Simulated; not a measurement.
# ZrB4C2: from a guess to a relaxed structure

Where does this trial cell of ZrB4C2 go when cell and atoms are let free?

Computed with an electronic-structure code (DFT PBE, scalar-relativistic, plane waves, PAW, unless a step's input says otherwise).

### Step 1. The system as given

The structure is tetragonal, space group I4/mmm (No. 139). The conventional cell has a = 5.717 Å, b = 5.717 Å, c = 4.510 Å, α = 90.00°, β = 90.00°, γ = 90.00°. Zr (site symmetry 4/mmm) has 12 B at 2.46 to 2.75 Å as nearest neighbours. B (site symmetry m2m) is surrounded by 4 B at 2.24 to 2.42 Å and 4 C at 2.36 Å and 3 Zr at 2.46 to 2.75 Å. C (site symmetry -4m2) has 2 C at 2.26 Å and 8 B at 2.36 Å as nearest neighbours.

Coordinates:

```cif
data_structure
_symmetry_space_group_name_H-M 'P 1'
_symmetry_Int_Tables_number 1
_cell_length_a 4.6290
_cell_length_b 4.6290
_cell_length_c 4.6290
_cell_angle_alpha 103.730
_cell_angle_beta 103.730
_cell_angle_gamma 121.689
_cell_volume 73.71
loop_
_atom_site_label
_atom_site_type_symbol
_atom_site_fract_x
_atom_site_fract_y
_atom_site_fract_z
_atom_site_occupancy
Zr1 Zr 0.00000 0.00000 0.00000 1
B1 B 0.30443 0.30443 0.60886 1
B2 B 0.69557 0.30443 0.00000 1
B3 B 0.30443 0.69557 0.00000 1
B4 B 0.69557 0.69557 0.39114 1
C1 C 0.25000 0.75000 0.50000 1
C2 C 0.75000 0.25000 0.50000 1
```

The cell is invented: species swapped into a database cell of YbAl4Mo2 (I4/mmm, No. 139), with Zr on the Yb sites, B on the Al sites and C on the Mo sites. Its size is a rough estimate.

### Step 2. The guess as it stands, on a coarse mesh

Contents of input.yaml:

```yaml
crystal:
  lattice:
    - [-2.85847137, 2.85847137, 2.25513076]
    - [2.85847137, -2.85847137, 2.25513076]
    - [2.85847137, 2.85847137, -2.25513076]
  atoms:
    - { symbol: Zr, position: [0.0, 0.0, 0.0] }
    - { symbol: B, position: [0.3044315, 0.3044315, 0.608863] }
    - { symbol: B, position: [0.6955685, 0.3044315, 0.0] }
    - { symbol: B, position: [0.3044315, 0.6955685, 0.0] }
    - { symbol: B, position: [0.6955685, 0.6955685, 0.391137] }
    - { symbol: C, position: [0.25, 0.75, 0.5] }
    - { symbol: C, position: [0.75, 0.25, 0.5] }
basis:
  ecutwfc: 420
kpoints:
  mp_grid: { grid: [6, 6, 6] }
hamiltonian:
  xc: pbe
scf:
  occupations: { method: gaussian, width: 0.1 }
  lower_state_search: "off"
output:
  forces: true
  stress: true
  eigenvalues: true
```

The run is started by

```
dft run input.yaml --threads 1 --pin off --max-ram 2048MiB --backend cpu --events-out ev --progress --plain --runs-dir out
```

Log, cut to the lines that bear on the results:

```text
Warning: RAYON_NUM_THREADS=1 ignored (pool sized by the plan → 1); use --threads N
[...]
Pseudopotentials: kind: paw
Pseudopotential: Zr, paw, valence charge 12, recommended cutoff 420 eV (normal), Zr.paw
Pseudopotential: B, paw, valence charge 3, recommended cutoff 420 eV (normal), B.paw
Pseudopotential: C, paw, valence charge 4, recommended cutoff 420 eV (normal), C.paw
Functional definition: PBE
[...]
Crystal: 7 atoms, lattice volume = 73.705 Å³
Basis set: ecut = 420 eV, 1447 PW (Γ), exchange–correlation on 64×64×64 points (8 copies of the dense FFT grid, shifted against one another)
Bands: 23, of which v1, the nominal top of the filled ones, is band 16 counted from 1 (15 counted from 0)
Symmetry: 16 space group operations
[...]
E sigma→0 (E₀):  -5294.953234 eV
Entropy (-TS):   -0.019391 eV (-2.770 meV/atom)
Fermi energy:    10.206097 eV
[...]
--- Forces (eV/Å), atoms counted from 1 ---
  atom   1  Zr    -0.00000000     0.00000000    -0.00000000
  atom   2  B      1.07542967     1.07542967     0.00000000
  atom   3  B      1.07542967    -1.07542967     0.00000000
  atom   4  B     -1.07542967     1.07542967     0.00000000
  atom   5  B     -1.07542967    -1.07542967     0.00000000
  atom   6  C      0.00000000    -0.00000000     0.00000000
  atom   7  C      0.00000000    -0.00000000     0.00000000
[...]
--- Stress (GPa, compression-positive) ---
      -21.730352       0.000000       0.000000
        0.000000     -21.730352       0.000000
        0.000000       0.000000     -24.144412
  P = ⅓ Tr σ = -22.5350 GPa (-225.350 kbar)
--- Band table (eV; the first three rows and the last of 30) ---
[... band rows left out ...]
[...]
```

Wall time 4.1 s (1 thread of Intel Xeon Platinum 8488C (Sapphire Rapids), shared host); peak memory 0.4 GiB.

Read-out: pressure -22.5 GPa, largest force 1.52 eV/Å, gap on this mesh none (metal). A cheap, loose relaxation comes first.

### Step 3. A loose first relaxation

Edit input.yaml of step 2 so:

```diff
@@ -26 +26,6 @@
   eigenvalues: true
+relax:
+  adjacent_minimum: "off"
+  f_tol: 0.04
+  max_steps: 70
+  cell: { stress_tol: 0.4 }
```

The run is started by

```
dft run input.yaml --threads 1 --pin off --max-ram 2048MiB --backend cpu --events-out ev --progress --plain --runs-dir out
```

Log:

```text
Warning: RAYON_NUM_THREADS=1 ignored (pool sized by the plan → 1); use --threads N
Engine: dft, x86_64-unknown-linux-gnu
Pseudopotentials: kind: paw
Pseudopotential: Zr, paw, valence charge 12, recommended cutoff 420 eV (normal), Zr.paw
Pseudopotential: B, paw, valence charge 3, recommended cutoff 420 eV (normal), B.paw
Pseudopotential: C, paw, valence charge 4, recommended cutoff 420 eV (normal), C.paw
Functional definition: PBE
  parameter kappa = 0.804
  parameter beta = 0.06672455060314922
  exchange = pbe_x(kappa = kappa, mu = beta*pi^2/3)
  correlation = pbe_c(beta = beta)
Crystal: 7 atoms, lattice volume = 73.705 Å³
Basis set: ecut = 420 eV, 1447 PW (Γ), exchange–correlation on 64×64×64 points (8 copies of the dense FFT grid, shifted against one another)
Bands: 23, of which v1, the nominal top of the filled ones, is band 16 counted from 1 (15 counted from 0)
Symmetry: 16 space group operations
Space group: I4/mmm (ITA 139), of the structure as read, at distance tolerance 4.2e-5 Å
k-points: 30 of 216
Non-local potential: Zr, projectors of the file, l = 0: 3, l = 1: 2, l = 2: 2, l = 3: 2
Non-local potential: B, projectors of the file, l = 0: 2, l = 1: 2, l = 2: 1
Non-local potential: C, projectors of the file, l = 0: 2, l = 1: 2, l = 2: 1
PAW form: soft (Blöchl's): semilocal exchange-correlation on the pseudo side does not see the compensation charge
PAW one-centre angular grid: Zr, 590 points (default); XC on 64 Gauss nodes
PAW one-centre angular grid: B, 110 points (default); XC on 64 Gauss nodes
PAW one-centre angular grid: C, 110 points (default); XC on 64 Gauss nodes
Initial density: superposition of atomic densities (neutral atoms: chi_scale 0, normalization atom), corrected by the library's trained network
Initial wavefunctions: pseudopotential atomic-orbital guess
Functional: x = pbe(κ = 0.804, μ = 0.2195149727645171), c = pbe(β = 0.06672455060314922)
SCF iter   1: F=—  HF=-5294.967741 eV  |F-HF|=—  |Δ(HF+E_count)|=         —  Δρ=5.09e-3  dr2=2.87e-2  ethr=1.77e-3  ⟨swp⟩=4.2  Hψ=2782  notcnv=0
preconditioner: auto → Kerker (q_TF=auto, 2.374 Å⁻¹)  [metal: Δε(μ)=0.034 eV  Ē_g=7.338 eV  σ=0.100 eV  W_gap=0.19  n_scr=16 (ndim 8)  ℏωp=21.2 eV  f_vac=0.000  D(μ)=3.87/eV (n_scr^D=34)]
SCF iter   2: F=—  HF=-5294.963898 eV  |F-HF|=—  |Δ(HF+E_count)|=   3.84e-3  Δρ=2.78e-3  dr2=7.73e-3  ethr=8.97e-5  ⟨swp⟩=1.0  Hψ=930  notcnv=0
SCF iter   3: F=—  HF=-5294.962933 eV  |F-HF|=—  |Δ(HF+E_count)|=   9.65e-4  Δρ=3.37e-4  dr2=7.20e-5  ethr=2.42e-5  ⟨swp⟩=2.0  Hψ=854  notcnv=0
SCF iter   4: F=—  HF=-5294.962929 eV  |F-HF|=—  |Δ(HF+E_count)|=   4.29e-6  Δρ=6.55e-5  dr2=2.46e-6  ethr=2.25e-7  ⟨swp⟩=2.4  Hψ=1007  notcnv=0
iter 5 did not close the SCF: its close was put off for the readings that it lacked (scf_convergence_deferred on its scf_iter line)
SCF iter   5: F=-5294.962929 eV  HF=-5294.962929 eV  |F-HF|=1.66e-9  |Δ(HF+E_count)|=   2.18e-7  Δρ=8.84e-6  dr2=4.78e-8  ethr=7.70e-9  ⟨swp⟩=2.5  Hψ=1080  notcnv=0
SCF iter   6: F=-5294.962929 eV  HF=-5294.962929 eV  |F-HF|=2.52e-10  |Δ(HF+E_count)|=   1.13e-8  Δρ=1.68e-6  dr2=1.29e-9  ethr=1.49e-10  ⟨swp⟩=4.8  Hψ=2527  notcnv=0
SCF 1 converged in 6 iterations: F = -5294.962929 eV  dr2 = 1.29e-9
relax step   1: F+E_penalty+E_count = -5294.96292909 eV  Δ(F+E_penalty+E_count) = +0.000e0 eV  max|allowed force component| = 1.075e0 eV/Å  Δτ_max = 0.0000 Å  P = -22.535 GPa  Ω = 73.705 Å³  (6 SCF iters, dr2 threshold 1.00e-7 eV, accepted)
Crystal: 7 atoms, lattice volume = 65.054 Å³
Basis set: ecut = 420 eV, 1263 PW (Γ), exchange–correlation on 64×64×64 points (8 copies of the dense FFT grid, shifted against one another)
Initial density: handed on by an earlier stage of this run
Initial wavefunctions: those handed on with the density
SCF iter   1: F=—  HF=-5296.655665 eV  |F-HF|=—  |Δ(HF+E_count)|=         —  Δρ=2.49e-2  dr2=1.03e0  ethr=3.10e-3  ⟨swp⟩=7.4  Hψ=3376  notcnv=0
preconditioner: auto → Kerker (q_TF=auto, 2.424 Å⁻¹)  [metal: Δε(μ)=0.005 eV  Ē_g=8.054 eV  σ=0.100 eV  W_gap=0.03  n_scr=16 (ndim 8)  ℏωp=22.6 eV  f_vac=0.000  D(μ)=2.80/eV (n_scr^D=16)]
SCF iter   2: F=—  HF=-5296.474778 eV  |F-HF|=—  |Δ(HF+E_count)|=   1.81e-1  Δρ=9.90e-3  dr2=1.10e-1  ethr=3.10e-3  ⟨swp⟩=2.0  Hψ=1033  notcnv=0  defer=38
SCF iter   3: F=—  HF=-5296.447615 eV  |F-HF|=—  |Δ(HF+E_count)|=   2.72e-2  Δρ=5.37e-3  dr2=2.75e-2  ethr=3.43e-4  ⟨swp⟩=1.1  Hψ=651  notcnv=0  defer=51
SCF iter   4: F=—  HF=-5296.439219 eV  |F-HF|=—  |Δ(HF+E_count)|=   8.40e-3  Δρ=7.64e-4  dr2=4.19e-4  ethr=8.61e-5  ⟨swp⟩=2.2  Hψ=898  notcnv=0  defer=51
SCF iter   5: F=—  HF=-5296.439166 eV  |F-HF|=—  |Δ(HF+E_count)|=   5.29e-5  Δρ=1.76e-4  dr2=3.00e-5  ethr=1.31e-6  ⟨swp⟩=2.2  Hψ=1033  notcnv=0  defer=51
SCF iter   6: F=-5296.439163 eV  HF=-5296.439163 eV  |F-HF|=3.61e-8  |Δ(HF+E_count)|=   2.81e-6  Δρ=1.65e-5  dr2=1.02e-7  ethr=2.19e-9  ⟨swp⟩=7.6  Hψ=3389  notcnv=0
SCF 2 converged in 6 iterations: F = -5296.439163 eV  dr2 = 1.02e-7
relax step   2: F+E_penalty+E_count = -5296.43916327 eV  Δ(F+E_penalty+E_count) = -1.476e0 eV  max|allowed force component| = 9.224e-1 eV/Å  Δτ_max = 0.0879 Å  P = -11.430 GPa  Ω = 65.054 Å³  energy of the carried Pulay correction = +1.308e-2 eV  (6 SCF iters, dr2 threshold 7.00e-7 eV, accepted)
Crystal: 7 atoms, lattice volume = 58.419 Å³
Basis set: ecut = 420 eV, 1135 PW (Γ), exchange–correlation on 64×64×64 points (8 copies of the dense FFT grid, shifted against one another)
SCF iter   1: F=—  HF=-5297.910862 eV  |F-HF|=—  |Δ(HF+E_count)|=         —  Δρ=5.64e-2  dr2=4.13e0  ethr=3.10e-3  ⟨swp⟩=7.6  Hψ=3697  notcnv=0
preconditioner: auto → Kerker (q_TF=auto, 2.468 Å⁻¹)  [metal: Δε(μ)=0.071 eV  Ē_g=8.861 eV  σ=0.100 eV  W_gap=0.38  n_scr=16 (ndim 8)  ℏωp=23.8 eV  f_vac=0.000  D(μ)=2.02/eV (n_scr^D=16)]
SCF iter   2: F=—  HF=-5297.033052 eV  |F-HF|=—  |Δ(HF+E_count)|=   8.78e-1  Δρ=2.43e-2  dr2=7.46e-1  ethr=3.10e-3  ⟨swp⟩=2.3  Hψ=1253  notcnv=0  defer=55
SCF iter   3: F=—  HF=-5296.811120 eV  |F-HF|=—  |Δ(HF+E_count)|=   2.22e-1  Δρ=5.71e-3  dr2=3.47e-2  ethr=2.33e-3  ⟨swp⟩=2.2  Hψ=1009  notcnv=0  defer=55
SCF iter   4: F=—  HF=-5296.800132 eV  |F-HF|=—  |Δ(HF+E_count)|=   1.10e-2  Δρ=1.37e-3  dr2=6.97e-4  ethr=1.08e-4  ⟨swp⟩=2.4  Hψ=1159  notcnv=0  defer=52
SCF iter   5: F=—  HF=-5296.800198 eV  |F-HF|=—  |Δ(HF+E_count)|=   6.64e-5  Δρ=2.70e-4  dr2=2.98e-5  ethr=2.18e-6  ⟨swp⟩=1.9  Hψ=981  notcnv=0  defer=50
SCF iter   6: F=-5296.800199 eV  HF=-5296.800199 eV  |F-HF|=2.30e-8  |Δ(HF+E_count)|=   6.28e-7  Δρ=3.74e-5  dr2=6.78e-7  ethr=2.19e-9  ⟨swp⟩=8.5  Hψ=3940  notcnv=0
SCF 3 converged in 6 iterations: F = -5296.800199 eV  dr2 = 6.78e-7
relax step   3: F+E_penalty+E_count = -5296.80019908 eV  Δ(F+E_penalty+E_count) = -3.610e-1 eV  max|allowed force component| = 8.168e-1 eV/Å  Δτ_max = 0.1946 Å  P = +14.924 GPa  Ω = 58.419 Å³  energy of the carried Pulay correction = +2.427e-2 eV  (6 SCF iters, dr2 threshold 7.00e-7 eV, accepted)
[... from here on, the SCF cycles and remarks between the steps are left out ...]
relax step   4: F+E_penalty+E_count = -5297.01916230 eV  Δ(F+E_penalty+E_count) = -2.190e-1 eV  max|allowed force component| = 1.716e-1 eV/Å  Δτ_max = 0.0626 Å  P = -0.554 GPa  Ω = 61.741 Å³  energy of the carried Pulay correction = +1.853e-2 eV  (6 SCF iters, dr2 threshold 7.00e-7 eV, accepted)
relax step   5: F+E_penalty+E_count = -5297.03040316 eV  Δ(F+E_penalty+E_count) = -1.124e-2 eV  max|allowed force component| = 3.257e-2 eV/Å  Δτ_max = 0.0183 Å  P = +0.330 GPa  Ω = 61.807 Å³  energy of the carried Pulay correction = +1.842e-2 eV  (6 SCF iters, dr2 threshold 7.00e-7 eV, accepted)
relax step   6: F+E_penalty+E_count = -5297.03436007 eV  Δ(F+E_penalty+E_count) = -3.957e-3 eV  max|allowed force component| = 3.229e-2 eV/Å  Δτ_max = 0.0100 Å  P = +0.362 GPa  Ω = 62.050 Å³  energy of the carried Pulay correction = +1.801e-2 eV  (6 SCF iters, dr2 threshold 7.00e-7 eV, accepted)
relax step   7: F+E_penalty+E_count = -5297.03286081 eV  Δ(F+E_penalty+E_count) = +1.499e-3 eV  max|allowed force component| = 2.710e-1 eV/Å  Δτ_max = 0.0183 Å  P = +0.473 GPa  Ω = 62.648 Å³  energy of the carried Pulay correction = +1.701e-2 eV  (6 SCF iters, dr2 threshold 7.00e-7 eV, rejected (line search))
relax step   8: F+E_penalty+E_count = -5297.04202858 eV  Δ(F+E_penalty+E_count) = -7.669e-3 eV  max|allowed force component| = 5.160e-2 eV/Å  Δτ_max = 0.0009 Å  P = +0.220 GPa  Ω = 62.215 Å³  energy of the carried Pulay correction = +1.773e-2 eV  (6 SCF iters, accepted)
relax step   9: F+E_penalty+E_count = -5297.05095389 eV  Δ(F+E_penalty+E_count) = -8.925e-3 eV  max|allowed force component| = 5.290e-2 eV/Å  Δτ_max = 0.0030 Å  P = +0.468 GPa  Ω = 62.390 Å³  energy of the carried Pulay correction = +1.744e-2 eV  (6 SCF iters, dr2 threshold 7.00e-7 eV, accepted)
relax step  10: F+E_penalty+E_count = -5297.05092694 eV  Δ(F+E_penalty+E_count) = +2.696e-5 eV  max|allowed force component| = 2.881e-2 eV/Å  Δτ_max = 0.0051 Å  P = -0.456 GPa  Ω = 62.653 Å³  energy of the carried Pulay correction = +1.700e-2 eV  (6 SCF iters, dr2 threshold 5.71e-7 eV, accepted)
relax step  11: F+E_penalty+E_count = -5297.05146021 eV  Δ(F+E_penalty+E_count) = -5.333e-4 eV  max|allowed force component| = 2.422e-3 eV/Å  Δτ_max = 0.0016 Å  P = -0.062 GPa  Ω = 62.564 Å³  energy of the carried Pulay correction = +1.715e-2 eV  (6 SCF iters, dr2 threshold 7.00e-7 eV, accepted)
Basis set: ecut = 420 eV, 1247 PW (Γ), exchange–correlation on 60×60×60 points (8 copies of the dense FFT grid, shifted against one another)
Initial wavefunctions: pseudopotential atomic-orbital guess (no wavefunctions were taken with the density)
iter 1 solved again at ethr=3.49e-8 eV; its pass at ethr=3.10e-3 eV (dr2=1.12e-5 eV) is discarded
SCF iter   1: F=—  HF=-5297.042411 eV  |F-HF|=—  |Δ(HF+E_count)|=         —  Δρ=3.45e-4  dr2=1.03e-5  ethr=3.49e-8  ⟨swp⟩=3.1  Hψ=4848  notcnv=0
preconditioner: auto → Kerker (q_TF=auto, 2.440 Å⁻¹)  [metal: Δε(μ)=0.019 eV  Ē_g=8.216 eV  σ=0.100 eV  W_gap=0.11  n_scr=16 (ndim 8)  ℏωp=23.0 eV  f_vac=0.000  D(μ)=3.58/eV (n_scr^D=34)]
SCF iter   2: F=—  HF=-5297.042438 eV  |F-HF|=—  |Δ(HF+E_count)|=   2.65e-5  Δρ=1.85e-4  dr2=2.73e-6  ethr=3.23e-8  ⟨swp⟩=2.0  Hψ=1048  notcnv=0
SCF iter   3: F=—  HF=-5297.042450 eV  |F-HF|=—  |Δ(HF+E_count)|=   1.29e-5  Δρ=1.05e-5  dr2=3.07e-8  ethr=8.52e-9  ⟨swp⟩=2.0  Hψ=1048  notcnv=0
iter 4 did not close the SCF: its close was put off for the readings that it lacked (scf_convergence_deferred on its scf_iter line)
SCF iter   4: F=-5297.042450 eV  HF=-5297.042450 eV  |F-HF|=6.09e-11  |Δ(HF+E_count)|=   1.60e-8  Δρ=7.01e-7  dr2=2.18e-10  ethr=9.58e-11  ⟨swp⟩=2.8  Hψ=1064  notcnv=0
iter 5 did not close the SCF: its close was put off for the readings that it lacked (scf_convergence_deferred on its scf_iter line)
SCF iter   5: F=-5297.042450 eV  HF=-5297.042450 eV  |F-HF|=6.37e-12  |Δ(HF+E_count)|=  3.00e-11  Δρ=1.44e-7  dr2=1.36e-11  ethr=1.00e-12  ⟨swp⟩=2.3  Hψ=1129  notcnv=0
SCF iter   6: F=-5297.042450 eV  HF=-5297.042450 eV  |F-HF|=1.82e-12  |Δ(HF+E_count)|=    0.00e0  Δρ=1.73e-8  dr2=1.81e-13  ethr=1.00e-12  ⟨swp⟩=1.4  Hψ=1620  notcnv=0
SCF 12 converged in 6 iterations: F = -5297.042450 eV  dr2 = 1.81e-13
relax step  12: F+E_penalty+E_count = -5297.04245048 eV  Δ(F+E_penalty+E_count) = +9.010e-3 eV  max|allowed force component| = 3.671e-3 eV/Å  Δτ_max = 0.0000 Å  P = -0.249 GPa  Ω = 62.564 Å³  stress off target by 3.16e-1 GPa  SCF on the basis re-selected at this cell (its energy is not comparable with the rows above)  (6 SCF iters)
basis re-selected at this cell: Δ(F+E_penalty+E_count) = +9.010e-3 eV, ΔP = -0.187 GPa vs the last step (what re-selecting the basis moved, of the pressure what is left beyond the Pulay correction that the steps carried, after the strain that the cell walked since its last selection, with what the two solves' SCF thresholds leave and, on support functions, any second-order correction that the steps lacked; it is no measure of the basis error at this ecutwfc). The dense FFT grid was sized anew with the basis: this SCF ran on 30×30×30 points, the steps before it on 32×32×32, so part of this shift can come from that change (see relax.cell in the input reference). This SCF's stress stands 3.16e-1 GPa from its target on what of the cell is left free (relax.cell.stress_tol is 4.00e-1 GPa) and its largest allowed force component is 3.67e-3 eV/Å (relax.f_tol is 4.00e-2 eV/Å): within both
SCF converged after 6 iterations
Free energy (F): -5297.042450 eV
Harris-Foulkes:  -5297.042450 eV  (|F-HF|=1.82e-12)
Internal energy: -5297.024545 eV  (E = F + TS)
E sigma→0 (E₀):  -5297.033498 eV
Entropy (-TS):   -0.017906 eV (-2.558 meV/atom)
Fermi energy:    12.406065 eV
--- Per-component energies (eV) ---
  E_band       = 0.018732
  E_kinetic    = 674.042535
  E_local      = -741.918126  (includes V_loc(G=0)·N_el)
  E_nonlocal   = 186.302290
  E_hartree    = 218.167402
  E_xc         = -381.474890
  E_vxc        = -456.422430  (∫ρ·V_xc dr)
  E_paw        = -3462.001578  (= ΣΔE_a)
  E_vpaw       = -98.320357  (= ΣTr[D̂ρ^β])
  E_aug_tail   = 0.000017  (compensation charges beyond the density's cutoff)
  E_ewald      = -1790.142194
  E_smearing   = -0.017906  (= −TS)
  E_closure    = 0.000000  (closes the sum)
  Σ components = -5297.042450   (vs F -5297.042450, Δ=0.00e0)
--- Forces (eV/Å), atoms counted from 1 ---
  atom   1  Zr     0.00000000     0.00000000    -0.00000000
  atom   2  B     -0.00367147    -0.00367147     0.00000000
  atom   3  B     -0.00367147     0.00367147     0.00000000
  atom   4  B      0.00367147    -0.00367147     0.00000000
  atom   5  B      0.00367147     0.00367147     0.00000000
  atom   6  C      0.00000000     0.00000000     0.00000000
  atom   7  C      0.00000000     0.00000000     0.00000000
  max |Σ_I F_I| component: 6.94e-17 eV/Å
--- Stress (GPa, compression-positive) ---
       -0.315895       0.000000       0.000000
        0.000000      -0.315895       0.000000
        0.000000       0.000000      -0.114105
  P = ⅓ Tr σ = -0.2486 GPa (-2.486 kbar)
--- Band table (eV; the first three rows and the last of 30) ---
  k-point 0: bands = ["-36.1476", "-14.3104", "-14.2888", "-14.2888", "-2.8907", "3.1480", "4.7157", "5.3795", "5.3795", "5.4742", "6.7571", "6.9426", "6.9426", "11.1101", "11.3207", "11.3207", "11.8614", "12.8416", "15.4441", "15.4441", "16.1921", "16.1921", "16.5937"]
  k-point 1: bands = ["-36.1470", "-14.3154", "-14.3087", "-14.2876", "-2.6451", "2.3177", "4.2619", "4.9816", "5.3220", "5.9363", "7.0736", "7.8168", "8.1271", "9.6585", "10.8970", "11.9672", "12.6108", "13.0527", "14.8680", "15.5892", "15.8502", "16.0408", "16.6109"]
  k-point 2: bands = ["-36.1459", "-14.3481", "-14.3254", "-14.2850", "-1.9769", "0.9125", "3.7088", "4.7607", "5.5128", "6.1885", "7.3530", "8.8683", "9.5954", "10.6109", "10.6428", "11.6021", "12.1849", "13.1026", "13.9439", "15.4952", "15.8645", "15.9582", "17.0181"]
  k-point 29: bands = ["-36.1433", "-14.3523", "-14.3465", "-14.3465", "-0.9129", "0.8122", "3.1090", "3.1649", "3.1649", "6.0383", "10.2453", "10.2453", "11.3828", "11.8705", "11.8705", "12.1145", "13.5543", "13.8531", "14.4017", "15.1951", "15.1951", "15.8836", "16.4161"]
--- Relaxed structure (11 steps of the walk, 10 accepted, 1 SCFs on fresh bases) ---
  F+E_penalty+E_count = -5297.04245048 eV   max|allowed force component| = 3.671e-3 eV/Å   (the final SCF, on the basis selected at the relaxed cell)
  cell:  # Å, volume = 62.5640 Å³
    - [-2.65040333893848, 2.65040333893848, 2.226591473656387]
    - [2.65040333893848, -2.65040333893848, 2.226591473656387]
    - [2.65040333893848, 2.65040333893848, -2.226591473656387]
  atoms:
    - { symbol: Zr, position: [-8.669586200027538e-19, 6.50218965002068e-20, -8.01936723502547e-19] }
    - { symbol: B, position: [0.33443383648444835, 0.33443383648444835, 0.6688676729688967] }
    - { symbol: B, position: [0.6655661635155518, 0.33443383648444824, 0.0] }
    - { symbol: B, position: [0.33443383648444824, 0.6655661635155518, 0.0] }
    - { symbol: B, position: [0.6655661635155518, 0.6655661635155518, 0.3311323270311035] }
    - { symbol: C, position: [0.25, 0.75, 0.5] }
    - { symbol: C, position: [0.75, 0.25, 0.5] }
```

Run time: 59 s. Hardware: 1 thread of Intel Xeon Platinum 8488C (Sapphire Rapids), shared host; peak memory 0.43 GiB.

The steps of the relaxation:

```
step  E - E(step 1) (eV/cell)  largest force component (eV/Å)  pressure (GPa)  volume (Å³)
   1                   0.0000                          1.0754          -22.54        73.71
   2                  -1.4762                          0.9224          -11.43        65.05
   3                  -1.8373                          0.8168           14.92        58.42
   4                  -2.0562                          0.1716           -0.55        61.74
   5                  -2.0675                          0.0326            0.33        61.81
   6                  -2.0714                          0.0323            0.36        62.05
   7                  -2.0699                          0.2710            0.47        62.65
   8                  -2.0791                          0.0516            0.22        62.22
   9                  -2.0880                          0.0529            0.47        62.39
  10                  -2.0880                          0.0288           -0.46        62.65
  11                  -2.0885                          0.0024           -0.06        62.56
  12                  -2.0795                          0.0037           -0.25        62.56
```

Step 1 is the start. Step 12 repeats the geometry before it on a plane-wave basis chosen anew for that cell, so its energy need not be comparable with the rows above. Step 7 was tried and not accepted.

Lengths and angles in the start's conventional setting:

|  | before | after | change |
| --- | --- | --- | --- |
| a (Å) | 5.717 | 5.301 | -7.3 % |
| b (Å) | 5.717 | 5.301 | -7.3 % |
| c (Å) | 4.510 | 4.453 | -1.3 % |
| volume (Å³/atom) | 10.53 | 8.94 | -15.1 % |
| shortest distance (Å) | 2.236 | 1.755 | -21.5 % |
| space group (0.01 Å) | I4/mmm | I4/mmm | same |

The run keeps the 16 symmetry operations of the start, so it could not have lowered the symmetry.

(Part 1 of 4 ends here.)
